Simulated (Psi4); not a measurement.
**BHLYP/def2-SVPD run of CH6Ge (methyl germane)**

What is the vertical singlet–triplet gap of CH6Ge (methyl germane) at BHLYP/def2-SVPD? Input form: a Python script.

Program for the calculation: Psi4 1.11.

3 further runs of the same task are left out: 1 that didn't finish, 2 set aside as unsound or not needed.

**Measured values to compare with.**

NIST CCCBDB quotes, for the gas: dipole moment 0.64 D.

The runs below are set against these values where they give the same quantity.

### 1 The molecule

CH6Ge has 8 atoms, charge 0, and is taken as a singlet. As SMILES, `[CH3][GeH3]`. The coordinates come from a PBE0-D4/def2-TZVP relaxation.

Bond lengths: C1–Ge2 1.953 Å, C1–H3 1.090 Å, C1–H4 1.090 Å, C1–H5 1.091 Å, Ge2–H6 1.539 Å, Ge2–H7 1.539 Å, Ge2–H8 1.539 Å. Some angles: C1–Ge2–H6 110.4°, C1–Ge2–H7 110.4°, C1–Ge2–H8 110.4°, Ge2–C1–H3 110.3°, Ge2–C1–H4 110.3°, Ge2–C1–H5 110.3°, H6–Ge2–H7 108.5°, H6–Ge2–H8 108.5°, H7–Ge2–H8 108.5°, H3–C1–H4 108.6°.

### 2 A single-point energy at BHLYP/def2-SVPD

File run.py:

```python
import psi4

psi4.set_memory('1600 MB')
psi4.set_num_threads(1)
psi4.core.set_output_file('run.log', False)

mol = psi4.geometry("""
0 1
C     -0.58751585     0.35961488    -1.83567996
Ge     0.56105969    -0.34374118     1.60003111
H     -2.60801102     0.76382730    -1.84531756
H      0.41347208     1.98836983    -2.60479849
H     -0.23545988    -1.26498267    -3.05379742
H      0.05801459     1.94301640     3.32610695
H      3.41492408    -0.90631265     1.62081810
H     -0.84225093    -2.64788425     2.68737952
units bohr
symmetry c1
""")

psi4.set_options({
    'basis': 'def2-SVPD',
    'puream': True,
    'e_convergence': 1e-09,
    'd_convergence': 1e-08,
    'scf_type': 'pk',
    'dft_radial_points': 99,
    'dft_spherical_points': 590,
})

e, wfn = psi4.energy("bhhlyp", return_wfn=True)
print('E =', round(e, 9))
```

Launch:

```console
python run.py
```

run.log:

```text
[...]
  Running in c1 symmetry.
[...]
  Nuclear repulsion =  119.994906979970438
[...]
  Multiplicity = 1
[...]
  Nalpha       = 22
  Nbeta        = 22
[...]
    Number of basis functions: 106
[...]
   @RKS iter   1: -2116.99241124913669   -2.39307e+00   2.23046e-02 DIIS/ADIIS
[...]
   @RKS iter  10: -2118.36944098492813   -1.90994e-11   5.08872e-09 DIIS
[...]
    Orbital Energies [Eh]
    ---------------------
    Doubly Occupied:
       1A   -401.181376     2A    -50.657916     3A    -45.027473
       4A    -45.027473     5A    -45.027253     6A    -10.586978
       7A     -6.579187     8A     -4.678725     9A     -4.678725
      10A     -4.678206    11A     -1.369998    12A     -1.369998
      13A     -1.369449    14A     -1.366783    15A     -1.366782
      16A     -0.794653    17A     -0.607436    18A     -0.478071
      19A     -0.478042    20A     -0.383677    21A     -0.383666
      22A     -0.371660
[...]
  @RKS Final Energy: -2118.36944098492813
   => Energetics <=
    Nuclear Repulsion Energy =            119.9949069799704375
    One-Electron Energy =               -3188.4531834435838391
    Two-Electron Energy =                 994.3998787962226515
    DFT Exchange-Correlation Energy =     -44.3110433175374965
    Empirical Dispersion Energy =           0.0000000000000000
    VV10 Nonlocal Energy =                  0.0000000000000000
    Total Energy =                      -2118.3694409849281328
[...]
 Multipole Moments:
 ------------------------------------------------------------------------------------
     Multipole            Electronic (a.u.)      Nuclear  (a.u.)        Total (a.u.)
 ------------------------------------------------------------------------------------
 L = 1.  Multiply by 2.5417464519 to convert [e a0] to [Debye]
 Dipole X            :          1.8533364           -1.9366215           -0.0832851
 Dipole Y            :         -1.1349894            1.1858883            0.0508989
 Dipole Z            :          5.5441435           -5.7931803           -0.2490369
 Magnitude           :                                                    0.2674817
[...]
```

On the terminal:

```text
E = -2118.369440985
```

Wall time 29 s (1 thread of AMD EPYC 7R43 (Zen 3), shared host); peak memory 0.67 GiB.

### 3 The triplet: energy and forces at UBHLYP/def2-SVPD

File run.py:

```python
import psi4

psi4.set_memory(1600000000)
psi4.set_num_threads(1)
psi4.set_output_file('output.dat', False)

mol = psi4.geometry("""
0 3
C     -0.310900     0.190300    -0.971400
Ge     0.296900    -0.181900     0.846700
H     -1.380100     0.404200    -0.976500
H      0.218800     1.052200    -1.378400
H     -0.124600    -0.669400    -1.616000
H      0.030700     1.028200     1.760100
H      1.807100    -0.479600     0.857700
H     -0.445700    -1.401200     1.422100
units angstrom
symmetry c1
no_reorient
no_com
""")

options = {'basis': 'def2-SVPD', 'reference': 'uks', 'puream': True, 'e_convergence': 1e-09, 'd_convergence': 1e-08, 'scf_type': 'pk', 'dft_radial_points': 99, 'dft_spherical_points': 590, 'maxiter': 100}
psi4.set_options(options)

e_tot, wfn = psi4.gradient("bhhlyp", molecule=mol, return_wfn=True)
psi4.oeprop(wfn, "DIPOLE", "MULLIKEN_CHARGES", "WIBERG_LOWDIN_INDICES", title="BHHLYP")
print('gradient / Eh bohr^-1')
print(e_tot.np.round(6))
print(f'energy = {wfn.energy():.10f} Eh')
for k, v in sorted(psi4.core.scalar_variables().items()):
    print(f'{k:45s} {v:18.10f}')
```

Launch:

```console
python run.py
```

output.dat, shortened:

```text
[...]
  Running in c1 symmetry.
[...]
  Nuclear repulsion =  119.994906959666309
[...]
  Multiplicity = 3
[...]
  Nalpha       = 23
  Nbeta        = 21
[...]
    Number of basis functions: 106
[...]
   @UKS iter   1: -2116.55732058529611   -1.95798e+00   2.25346e-02 ADIIS/DIIS
[...]
   @UKS iter  67: -2118.04362189210087   -5.00222e-11   9.41999e-09 DIIS
[...]
   @S^2 Observed:                2.015438743E+00
[...]
  @UKS Final Energy: -2118.04362189210087
   => Energetics <=
    Nuclear Repulsion Energy =            119.9949069596663094
    One-Electron Energy =               -3186.0127136566143236
    Two-Electron Energy =                 992.2233434788912518
    DFT Exchange-Correlation Energy =     -44.2491586740442813
    Empirical Dispersion Energy =           0.0000000000000000
    VV10 Nonlocal Energy =                  0.0000000000000000
    Total Energy =                      -2118.0436218921008731
[...]
  -Total Gradient:
     Atom            X                  Y                   Z
    ------   -----------------  -----------------  -----------------
       1        0.001347505174     0.012453708845     0.026291249080
       2       -0.003342418679     0.034068452296     0.042148976431
       3        0.004207193018     0.003621743337    -0.004175112144
       4       -0.006664601954    -0.000766979471    -0.001418471755
       5        0.002130741273     0.003455249826     0.013911237325
       6       -0.005789162122    -0.024357457888    -0.062808667361
       7       -0.007794604030    -0.019071682864    -0.004042821506
       8        0.015905251530    -0.009403012165    -0.009906559230
[...]
 Multipole Moments:
 ------------------------------------------------------------------------------------
     Multipole            Electronic (a.u.)      Nuclear  (a.u.)        Total (a.u.)
[...]
  Mulliken Charges: (a.u.)
   Center  Symbol    Alpha    Beta     Spin     Total
       1     C     3.72931  2.87809  0.85122 -0.60740
       2    GE    16.21372 15.81059  0.40314 -0.02431
       3     H     0.40947  0.50896 -0.09949  0.08157
       4     H     0.40947  0.50913 -0.09966  0.08140
       5     H     0.43941  0.49992 -0.06050  0.06067
       6     H     0.72902  0.11481  0.61421  0.15616
       7     H     0.53506  0.33888  0.19618  0.12606
       8     H     0.53453  0.33962  0.19491  0.12585
   Total alpha = 23.00000, Total beta = 21.00000, Total charge =  0.00000
[...]
```

The script printed:

```text
gradient / Eh bohr^-1
[[ 0.001348  0.012454  0.026291]
 [-0.003342  0.034068  0.042149]
 [ 0.004207  0.003622 -0.004175]
 [-0.006665 -0.000767 -0.001418]
 [ 0.002131  0.003455  0.013911]
 [-0.005789 -0.024357 -0.062809]
 [-0.007795 -0.019072 -0.004043]
 [ 0.015905 -0.009403 -0.009907]]
energy = -2118.0436218921 Eh
CURRENT ENERGY                                  -2118.0436218921
CURRENT REFERENCE ENERGY                        -2118.0436218921
DD SOLVATION ENERGY                                 0.0000000000
DFT FUNCTIONAL TOTAL ENERGY                     -2118.0436218921
DFT TOTAL ENERGY                                -2118.0436218921
DFT VV10 ENERGY                                     0.0000000000
DFT XC ENERGY                                     -44.2491586740
GRID ELECTRONS ALPHA                               22.9999995694
GRID ELECTRONS BETA                                20.9999998562
GRID ELECTRONS TOTAL                               43.9999994256
NUCLEAR REPULSION ENERGY                          119.9949069597
ONE-ELECTRON ENERGY                             -3186.0127136566
PCM POLARIZATION ENERGY                             0.0000000000
PE ENERGY                                           0.0000000000
SCF ITERATION ENERGY                            -2118.0436218921
SCF ITERATIONS                                     67.0000000000
SCF TOTAL ENERGY                                -2118.0436218921
TWO-ELECTRON ENERGY                               992.2233434789
XC GRID RADIAL POINTS                              99.0000000000
XC GRID SPHERICAL POINTS                          590.0000000000
XC GRID TOTAL POINTS                           446337.0000000000
```

It took 4.2 min on 1 thread of AMD EPYC 7R43 (Zen 3), shared host; peak memory 0.67 GiB.

### 4 Outcome

At BHLYP/def2-SVPD:

| quantity | value |
| --- | --- |
| singlet: total energy | -2118.36944 Eh |
| singlet: dipole moment | 0.68 D |
| singlet: HOMO energy | -10.11 eV |
| singlet: LUMO energy | 0.85 eV |
| singlet: HOMO–LUMO gap | 10.96 eV |
| triplet: total energy | -2118.04362 Eh |
| triplet: dipole moment | 1.58 D |
| triplet: HOMO energy (highest over α and β) | -1.87 eV |
| triplet: ⟨S²⟩ | 2.015 |
| triplet: largest force on an atom | 3.477 eV/Å |
| vertical energy of the triplet above the singlet | 8.866 eV |

In words: At this shape the triplet lies 8.87 eV (204 kcal/mol) above the singlet. At BHLYP/def2-SVPD: The measured dipole moment is 0.64 D (NIST CCCBDB); the computed value is 0.04 D (6 %) too high.
